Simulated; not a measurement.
# CrCuO2 (C2/m): electronic structure

What is the electronic structure of CrCuO2 (C2/m) at the cell found before?

Computed with an electronic-structure code (DFT PBE, scalar-relativistic, plane waves, PAW, unless a step's input says otherwise).

## Step 1: The structure to begin with

It takes space group C2/m (No. 12, monoclinic). Conventional cell: a = 5.082 Å, b = 3.009 Å, c = 6.000 Å, α = 90.00°, β = 105.80°, γ = 90.00°. Cr (site symmetry 2/m) has 6 O at 2.00 Å as nearest neighbours. Cu (site symmetry 2/m) is surrounded by 2 O at 1.86 Å. Around O (site symmetry m) lie 1 Cu at 1.86 Å and 3 Cr at 2.00 Å.

Cell or atoms stand a little off a more symmetric structure (R-3m at a tolerance of 0.3 Å), so results at this geometry aren't those of that ideal crystal.

Coordinates:

```cif
data_structure
_symmetry_space_group_name_H-M 'C2/m'
_symmetry_Int_Tables_number 12
_cell_length_a 5.0816
_cell_length_b 3.0090
_cell_length_c 6.0001
_cell_angle_alpha 90.000
_cell_angle_beta 105.797
_cell_angle_gamma 90.000
_cell_volume 88.28
loop_
_atom_site_label
_atom_site_type_symbol
_atom_site_symmetry_multiplicity
_atom_site_Wyckoff_symbol
_atom_site_fract_x
_atom_site_fract_y
_atom_site_fract_z
_atom_site_occupancy
Cr1 Cr 2 d 0.50000 0.00000 0.50000 1
Cu1 Cu 2 a 0.00000 0.00000 0.00000 1
O1 O 4 i 0.10524 0.00000 0.32196 1
```

Starting moments: Cr 2.57, -2.57; Cu -0.05, 0.05 μB.

## Step 2: A single point with the electronic structure

Input file input.yaml:

```yaml
crystal:
  lattice:
    - [-4.4007030374, -2.5407470832, 0.0271170951]
    - [1.5044884026, -2.6058503527, 0.0]
    - [1.441227208, 0.8320929165, 5.7647259623]
  atoms:
    - { symbol: Cr, position: [0.5, 0.0, 1.5], spin: 2.57 }
    - { symbol: Cu, position: [0.0, 0.0, 0.0], spin: -0.05 }
    - { symbol: O, position: [0.1052436882, 0.0, 0.3219619303] }
    - { symbol: O, position: [0.8947563118, 0.0, 2.6780380697] }
    - { symbol: Cr, position: [1.0, 0.5, 1.5], spin: -2.57 }
    - { symbol: Cu, position: [0.5, 0.5, 0.0], spin: 0.05 }
    - { symbol: O, position: [0.6052436495, 0.5, 0.3219620018] }
    - { symbol: O, position: [1.3947563505, 0.5, 2.6780379982] }
basis:
  ecutwfc: 420
  ecutrho_ratio: 4
kpoints:
  mp_grid: { grid: [6, 8, 4] }
  band_path:
    path:
      - [[0.0, 0.0, 0.0], [0.0, 0.68934419, 0.0]]
      - [[-1.0, 0.31065581, 0.0], [-1.0, 0.0, 0.0], [0.0, 0.0, 0.0], [-1.0, 0.0, 0.5], [-1.0, 0.35430945, 0.5]]
      - [[0.0, 0.64569055, 0.5], [0.0, 0.0, 0.5], [0.0, 0.0, 0.0]]
      - [[-0.5, 0.5, 0.5], [0.0, 0.0, 0.0], [-0.5, 0.5, 0.0]]
    npoints: 14
hamiltonian:
  xc: pbe
scf:
  occupations: { method: gaussian, width: 0.05 }
  lower_state_search: "off"
  n_extra_bands: 32
output:
  forces: true
  stress: true
  eigenvalues: true
  populations: true
  dos: { projected: true, de: 0.02, nscf_kmesh: { grid: [9, 12, 6] } }
  bader: true
magnetization:
  spin_polarized: true
checkpoint:
  read: start.run
  write: ck
  compress: false
  write_wavefunctions: false
  write_every: 100000
```

start.run is the folder with the converged state of an earlier run on this cell.

Started as:

```console
> dft run input.yaml --threads 2 --pin off --max-ram 5120MiB --backend cpu --events-out ev --progress --plain --runs-dir out
```

Log:

```text
Warning: checkpoint.read: spin seed differs: saved ff94cae54b03…, current 4cf5dee0c357…; the loaded state replaces the seed-built initial guess (but the starting_ns of a DFT+U solve that opens without the state's occupation matrices), so the run may converge into the producing seed's basin, or, where the symmetry group that follows from this deck's starting moments and starting_ns does not hold the saved magnetisation, lose that magnetisation at its first build. Where atoms have moved since the state was saved, this difference can also decide whether moments are moved with them. A self-consistent run of this deck without the state starts from its starting moments and, under a DFT+U term, its starting_ns
Warning: RAYON_NUM_THREADS=2 ignored (pool sized by the plan → 2); use --threads N
scf.n_extra_bands = 32 over 45 filled bands (N_el = 90.0): the run solves 77 bands
Engine: dft, x86_64-unknown-linux-gnu
Pseudopotentials: kind: paw
Pseudopotential: Cr, paw, valence charge 14, recommended cutoff 420 eV (normal), Cr.paw
Pseudopotential: Cu, paw, valence charge 19, recommended cutoff 420 eV (normal), Cu.paw
Pseudopotential: O, paw, valence charge 6, recommended cutoff 420 eV (normal), O.paw
Functional definition: PBE
  parameter kappa = 0.804
  parameter beta = 0.06672455060314922
  exchange = pbe_x(kappa = kappa, mu = beta*pi^2/3)
  correlation = pbe_c(beta = beta)
Crystal: 8 atoms, lattice volume = 88.279 Å³
Basis set: ecut = 420 eV, 1699 PW (Γ), exchange–correlation on 72×48×90 points (8 copies of the dense FFT grid, shifted against one another)
Bands: 77, of which v1, the nominal top of the filled ones, is band 45 counted from 1 (44 counted from 0)
Symmetry: 4 space group operations
Space group: P2/m (ITA 10), of the structure as read, at distance tolerance 4.5e-5 Å
Magnetic group: BNS 10.49 (UNI 56), of the structure as read, at distance tolerance 4.5e-5 Å
k-points: 70 of 192
Non-local potential: Cr, projectors of the file, l = 0: 3, l = 1: 2, l = 2: 3, l = 3: 1
Non-local potential: Cu, projectors of the file, l = 0: 3, l = 1: 2, l = 2: 3, l = 3: 1
Non-local potential: O, projectors of the file, l = 0: 2, l = 1: 2, l = 2: 1
PAW form: soft (Blöchl's): semilocal exchange-correlation on the pseudo side does not see the compensation charge
PAW one-centre angular grid: Cr, 590 points (default); XC on 64 Gauss nodes
PAW one-centre angular grid: Cu, 590 points (default); XC on 64 Gauss nodes
PAW one-centre angular grid: O, 110 points (default); XC on 64 Gauss nodes
Initial density: read from a saved state, or passed on in memory by an earlier SCF of this step, an earlier step, the calling program or the single point that the run made first
Stability of the state it starts from, as read at its close in the collinear treatment: not read negative (Ritz values of 1 − χ₀K, real part plus size of imaginary part, from 1.0 to 1.0, by its mixing steps under the symmetry group of the SCF that read it); its run was given moments
Starting moments: Σ|m| = 5.24 μB on 4 of 8 sites; this step starts from the density that it was given
Initial wavefunctions: pseudopotential atomic-orbital guess
Functional: x = pbe(κ = 0.804, μ = 0.2195149727645171), c = pbe(β = 0.06672455060314922)
the translation (0.5, 0.5, 0) carries every atom to within crystal.symmetry.tolerance of an atom of its element with the starting moment reversed, but both spin channels are solved: the run starts from a saved state that isn't shown to keep it, or this solve from the single point that its walk made first
iter 1 solved again at ethr=2.64e-8 eV; its pass at ethr=3.10e-3 eV (dr2=2.38e-5 eV) is discarded
SCF iter   1: F=—  HF=-22277.108455 eV  |F-HF|=—  |Δ(HF+E_count)|=         —  Δρ=1.48e-7 (↑1.48e-7 ↓1.43e-7)  dr2=6.30e-11  dr2_m=7.02e-13  M=0.000 μB ∫|m|=5.972 μB  β_m=0.30  ethr=2.64e-8  ⟨swp⟩=4.5  Hψ=73463  notcnv=0  defer=2
eigensolver tolerance schedule: the retry pair's looser diagonalisation over-reported the residual by 377195.52 of it (diagonalisation noise at an unbounded share of the residual, at the tolerance the schedule requests for it); recorded, not acted on — ethr = c·dr2/N_el stays at c = 1.0e-1
preconditioner: auto → Resta (q_TF=auto, 2.737 Å⁻¹)  ε∞=4.0  [insulator: Δε(μ)=1.360 eV  Ē_g=17.242 eV  σ=0.050 eV  W_gap=1.00  n_scr=30 (ndim 8)  ℏωp=30.1 eV  f_vac=0.013  D(μ)=0.00/eV (n_scr^D=0)  ε∞_Penn≈4.0]
spin=Collinear: Resta preconditioning applied to the charge; magnetization (m = ρ↑ − ρ↓) channel mixes plain (no charge-response kernel on spin).
SCF iter   2: F=-22277.108456 eV  HF=-22277.108456 eV  |F-HF|=7.28e-12  |Δ(HF+E_count)|=   9.68e-7  Δρ=9.01e-8 (↑8.92e-8 ↓9.01e-8)  dr2=2.31e-11  dr2_m=1.37e-13  M=0.000 μB ∫|m|=5.972 μB  ethr=1.00e-12  ⟨swp⟩=6.9  Hψ=36353  notcnv=0
SCF 1 converged in 2 iterations: F = -22277.108456 eV  dr2 = 2.31e-11
NSCF: frozen V_eff on 130 k-points
the translation (0.5, 0.5, 0) carries every atom to within crystal.symmetry.tolerance of an atom of its element with the starting moment reversed, but both spin channels are solved: the SCF whose density it solves on was not solved under it
NSCF: frozen V_eff on 196 k-points
the translation (0.5, 0.5, 0) carries every atom to within crystal.symmetry.tolerance of an atom of its element with the starting moment reversed, but both spin channels are solved: the SCF whose density it solves on was not solved under it
SCF converged after 2 iterations
Magnetization: 0.0000 μB (45.0000 up, 45.0000 down)
Absolute magnetization: 5.9900 μB (∫|ρ↑−ρ↓|, with the PAW one-centre terms)
Spin contamination: 2.9169 ħ² per cell (⟨S²⟩ above its minimum at these occupations)
Per-site moments (μB) at R_I (Å): [(2.340469340665791, 0.8248362382351885), (0.015321011307066153, 0.7667865461758353), (0.0028687817838583436, 0.7667865461758353), (0.002868781783858337, 0.7667865461758356), (-2.340469526010562, 0.8248362616048098), (-0.015320962808113094, 0.7667867158370116), (-0.0028687227461500217, 0.7667867158370121), (-0.0028687227461504632, 0.7667867158370116)]
Free energy (F): -22277.108456 eV
Harris-Foulkes:  -22277.108456 eV  (|F-HF|=7.28e-12)
Internal energy: -22277.108456 eV  (E = F + TS)
E sigma→0 (E₀):  -22277.108456 eV
Fermi energy:    12.159972 eV
--- Per-component energies (eV) ---
  E_band       = -1355.569772
  E_kinetic    = 1978.275818
  E_local      = -13847.177505  (includes V_loc(G=0)·N_el)
  E_nonlocal   = 1143.112209
  E_hartree    = 5931.395850
  E_xc         = -747.378028
  E_vxc        = -955.707275  (∫ρ·V_xc dr)
  E_paw        = -6356.518452  (= ΣΔE_a)
  E_vpaw       = -1536.875385  (= ΣTr[D̂ρ^β])
  E_aug_tail   = 0.010894  (compensation charges beyond the density's cutoff)
  E_ewald      = -10378.829241
  E_smearing   = -0.000000  (= −TS)
  E_closure    = 0.000000  (closes the sum)
  Σ components = -22277.108456   (vs F -22277.108456, Δ=0.00e0)
--- Forces (eV/Å), atoms counted from 1 ---
  atom   1  Cr    -0.00000000     0.00000000     0.00000000
  atom   2  Cu     0.00000000     0.00000000     0.00000000
  atom   3  O     -0.00017032    -0.00009833     0.00040796
  atom   4  O      0.00017032     0.00009833    -0.00040796
  atom   5  Cr     0.00000000     0.00000000     0.00000000
  atom   6  Cu     0.00000000     0.00000000    -0.00000000
  atom   7  O     -0.00017520    -0.00010115     0.00040044
  atom   8  O      0.00017520     0.00010115    -0.00040044
  max |Σ_I F_I| component: 5.42e-20 eV/Å
--- Stress (GPa, compression-positive) ---
       -0.014095      -0.004359      -0.002807
       -0.004359      -0.009061      -0.001621
       -0.002807      -0.001621      -0.008602
  P = ⅓ Tr σ = -0.0106 GPa (-0.106 kbar)
--- Band table (eV; the first three rows and the last of 140) ---
  k-point 0 ↑: bands = ["-100.3237", "-100.3014", "-61.3737", "-58.4854", "-57.8822", "-57.8471", "-57.6298", "-57.6277", "-57.6157", "-57.6038", "-32.7881", "-32.6907", "-32.6780", "-29.9723", "-29.8997", "-29.7995", "-8.5035", "-7.4776", "-7.1012", "-7.0636", "3.6040", "4.2858", "5.5969", "5.7408", "6.0919", "6.2768", "6.4454", "7.4518", "7.6117", "7.6985", "7.7872", "8.8030", "8.8527", "8.9422", "9.4809", "9.5327", "9.6235", "9.8594", "9.9058", "9.9207", "10.2214", "10.4059", "10.7855", "10.9391", "11.1965", "13.1125", "13.6340", "13.6492", "14.1251", "14.5058", "14.5722", "14.8092", "15.4419", "15.5951", "18.3470", "18.4068", "20.2050", "20.8255", "23.7088", "24.0232", "24.2161", "24.5677", "25.8006", "26.5865", "28.8093", "29.2833", "29.3121", "29.6533", "29.7766", "30.2433", "30.2687", "30.3541", "30.4057", "30.7347", "31.0773", "31.3451", "33.3795"]
  k-point 1 ↑: bands = ["-100.3238", "-100.3014", "-61.3737", "-58.4854", "-57.8822", "-57.8471", "-57.6298", "-57.6277", "-57.6158", "-57.6038", "-32.7881", "-32.6907", "-32.6780", "-29.9723", "-29.8997", "-29.7995", "-8.4426", "-7.4262", "-7.1918", "-7.1194", "4.0024", "4.4091", "5.2890", "6.0871", "6.1497", "6.3505", "6.5290", "6.8033", "7.0583", "7.5190", "7.8608", "8.4622", "8.5777", "8.8883", "9.5359", "9.6203", "9.7975", "10.0744", "10.2211", "10.2278", "10.2730", "10.4479", "10.7644", "11.0506", "11.1997", "13.3159", "13.6121", "13.7747", "14.1379", "14.4977", "14.6833", "14.7294", "15.4378", "15.5168", "17.7917", "17.9131", "20.3328", "21.5684", "23.6952", "23.8452", "24.1416", "24.4832", "25.9243", "26.7529", "28.6025", "29.1834", "29.2076", "29.5146", "29.8014", "29.9730", "30.1498", "30.1919", "30.9571", "31.1367", "31.7434", "32.6339", "33.2222"]
  k-point 2 ↑: bands = ["-100.3238", "-100.3014", "-61.3737", "-58.4854", "-57.8822", "-57.8471", "-57.6298", "-57.6277", "-57.6158", "-57.6038", "-32.7881", "-32.6907", "-32.6781", "-29.9723", "-29.8997", "-29.7996", "-8.3723", "-7.3402", "-7.2913", "-7.2097", "4.5562", "4.7138", "5.1084", "5.8211", "6.2151", "6.3306", "6.4919", "6.6170", "6.6438", "7.3198", "7.8861", "8.2075", "8.3128", "8.9072", "9.5388", "9.6242", "10.0138", "10.2206", "10.2236", "10.4755", "10.5355", "10.5795", "10.7117", "11.1299", "11.1479", "13.2830", "13.5856", "13.8694", "14.4048", "14.6491", "14.7539", "14.7808", "15.4371", "15.4647", "16.9543", "17.5191", "20.5127", "22.7601", "23.2070", "23.5203", "23.9867", "24.5658", "26.1399", "26.5909", "28.4488", "29.0563", "29.1335", "29.2656", "29.4778", "29.9832", "30.4354", "31.4051", "31.7024", "31.7728", "31.9987", "32.6197", "33.0200"]
  k-point 69 ↓: bands = ["-100.3234", "-100.3011", "-61.3649", "-58.4756", "-57.8816", "-57.8466", "-57.6357", "-57.6261", "-57.6185", "-57.6098", "-32.8069", "-32.7726", "-32.6630", "-30.0333", "-29.9571", "-29.7802", "-7.4645", "-7.4633", "-7.1544", "-7.1408", "4.2500", "4.3180", "5.6208", "5.6710", "5.7292", "5.7420", "6.5621", "6.6817", "7.2953", "7.3290", "7.8454", "7.8841", "8.8227", "8.8422", "9.4736", "9.5625", "9.9389", "9.9873", "10.2000", "10.2064", "10.2919", "10.5797", "11.0364", "11.3127", "11.4807", "13.4144", "13.8419", "14.2146", "14.2857", "14.3510", "14.3767", "14.3802", "15.1970", "15.5740", "18.2139", "18.2233", "21.0113", "21.0206", "23.7421", "23.8784", "24.3019", "24.3313", "24.3511", "25.0478", "25.6477", "26.0477", "26.2690", "26.4680", "29.3258", "29.5436", "30.7253", "30.9849", "31.2380", "31.2988", "31.4473", "31.4918", "33.9015"]
--- Löwdin populations: 8 sites ---
  site symbol       q [e]    m [muB]
     0     Cr     12.8164     2.7512
     1     Cu     18.4277    -0.0021
     2      O      6.7847     0.0000
     3      O      6.7847     0.0000
     4     Cr     12.8164    -2.7512
     5     Cu     18.4277     0.0021
     6      O      6.7847    -0.0000
     7      O      6.7847    -0.0000
  spilling = 0.004143 (of n_electrons = 90.000000)
--- Bader charges: 8 sites ---
  site symbol  charge [e]  shift [e]    m [muB]
     0     Cr      1.7379     0.0012     2.7075
     1     Cu      0.5612     0.0049     0.0086
     2      O     -1.1496     0.0030    -0.0200
     3      O     -1.1496     0.0030    -0.0200
     4     Cr      1.7379     0.0012    -2.7075
     5     Cu      0.5612     0.0049    -0.0086
     6      O     -1.1496     0.0030     0.0200
     7      O     -1.1496     0.0030     0.0200
  estimated error of the sums over rays = 2.7e-4 e
```

Wall time 94 s (2 threads of Intel Xeon Platinum 8488C (Sapphire Rapids), shared host); peak memory 1.6 GiB.

In short: volume 11.035 Å³/atom, pressure -0.01 GPa, gap on the mesh 1.36 eV, moments in the atoms' spheres Cr 2.34, -2.34 μB.

Levels next to the Fermi level at the named points, in eV from the valence-band top:

```csv
point,filled,empty
Γ ↑,-0.70 -0.54 -0.28,1.63 2.15 2.17
C ↑,-0.71 -0.20 -0.10,1.98 2.12 2.31
C2 ↑,-0.71 -0.20 -0.10,1.98 2.12 2.31
Y2 ↑,-0.70 -0.54 -0.28,1.63 2.15 2.17
M2 ↑,-0.77 -0.35 -0.33,1.80 2.10 2.39
D ↑,-0.68 -0.36 -0.12,1.76 2.23 2.29
D2 ↑,-0.68 -0.36 -0.12,1.76 2.23 2.29
A ↑,-0.77 -0.35 -0.33,1.80 2.10 2.39
L2 ↑,-0.45 -0.17 0.00,1.93 2.36 2.73
V2 ↑,-0.44 -0.41 -0.39,1.68 2.12 2.65
Γ ↓,-0.70 -0.54 -0.28,1.63 2.15 2.17
C ↓,-0.71 -0.20 -0.10,1.98 2.12 2.31
C2 ↓,-0.71 -0.20 -0.10,1.98 2.12 2.31
Y2 ↓,-0.70 -0.54 -0.28,1.63 2.15 2.17
M2 ↓,-0.77 -0.35 -0.33,1.80 2.10 2.39
D ↓,-0.68 -0.36 -0.12,1.76 2.23 2.29
D2 ↓,-0.68 -0.36 -0.12,1.76 2.23 2.29
A ↓,-0.77 -0.35 -0.33,1.80 2.10 2.39
L2 ↓,-0.45 -0.17 0.00,1.93 2.36 2.73
V2 ↓,-0.44 -0.41 -0.39,1.68 2.12 2.65
```

Highest filled and lowest empty level along the path:

```csv
distance (1/Å),highest filled (eV),lowest empty (eV)
0.00,-0.28,1.63
0.51,-0.11,1.93
1.03,-0.06,1.93
1.44,-0.10,1.98
1.67,-0.14,1.87
1.90,-0.25,1.69
2.18,-0.31,1.65
2.64,-0.19,1.52
3.10,-0.39,1.64
3.55,-0.40,1.67
4.00,-0.22,1.46
4.45,-0.21,1.82
4.78,-0.33,1.91
5.05,-0.23,1.94
5.31,-0.12,1.78
5.65,-0.10,2.03
6.14,-0.15,1.85
6.62,-0.33,1.84
6.87,-0.30,1.83
7.06,-0.28,1.78
7.26,-0.28,1.63
7.62,-0.15,1.58
8.07,-0.24,1.77
8.53,-0.28,1.63
8.96,-0.22,1.83
9.40,-0.23,1.84
```

Counts of states by energy window, in eV from the valence-band top:

```csv
from,to,up,down,O 2p,Cu 3d,Cr 3d
-7,-6,3.09,3.09,4.45,0.44,0.87
-6,-5,2.75,2.75,3.89,0.38,0.97
-5,-4,3.91,3.91,5.88,0.73,0.93
-4,-3,1.89,1.89,2.75,0.64,0.22
-3,-2,2.02,2.02,0.32,3.28,0.08
-2,-1,7.12,7.12,0.95,11.95,1.07
-1,0,3.76,3.76,1.13,1.73,4.16
0,1,0.00,0.00,0.00,0.00,0.00
1,2,1.18,1.18,0.22,0.15,1.42
2,3,3.91,3.91,1.05,0.18,5.66
3,4,2.65,2.65,1.10,0.18,2.71
4,5,1.25,1.25,0.56,0.07,1.09
```

The projection uses the shells of the potentials' files: it has no valence p orbitals on Cr, Cu, so such weight is missing from the shares.

Spin moments on the atoms, as numbers (put along z; the direction is arbitrary without spin–orbit coupling):

```csv
atom,x (μB),y (μB),z (μB)
Cr1,0.00,0.00,2.34
Cr5,0.00,0.00,-2.34
```

## Step 3: Results

| quantity | value |
| --- | --- |
| pressure | -0.01 GPa |
| gap | 1.32 eV on the path, indirect |
| spin moments in spheres | Cr 2.34, -2.34 μB |
| Bader charges | Cr +1.74; Cu +0.56; O -1.15 e |

**Reading.** Only this one magnetic order is considered here. It has an indirect gap of 1.32 eV on the path (valence top at L2, conduction bottom between Γ and M2); the top 0.3 eV of the valence band is led by Cr 3d (52 % of the projected weight, then Cu 3d with 22 %), the lowest 0.5 eV of the conduction band by Cr 3d (62 % of the projected weight). The Bader partition leaves Cr most positive, at +1.74 e.

The gaps are Kohn-Sham values of a semilocal functional, not quasiparticle or optical gaps. Such gaps usually fall short of the measured ones.
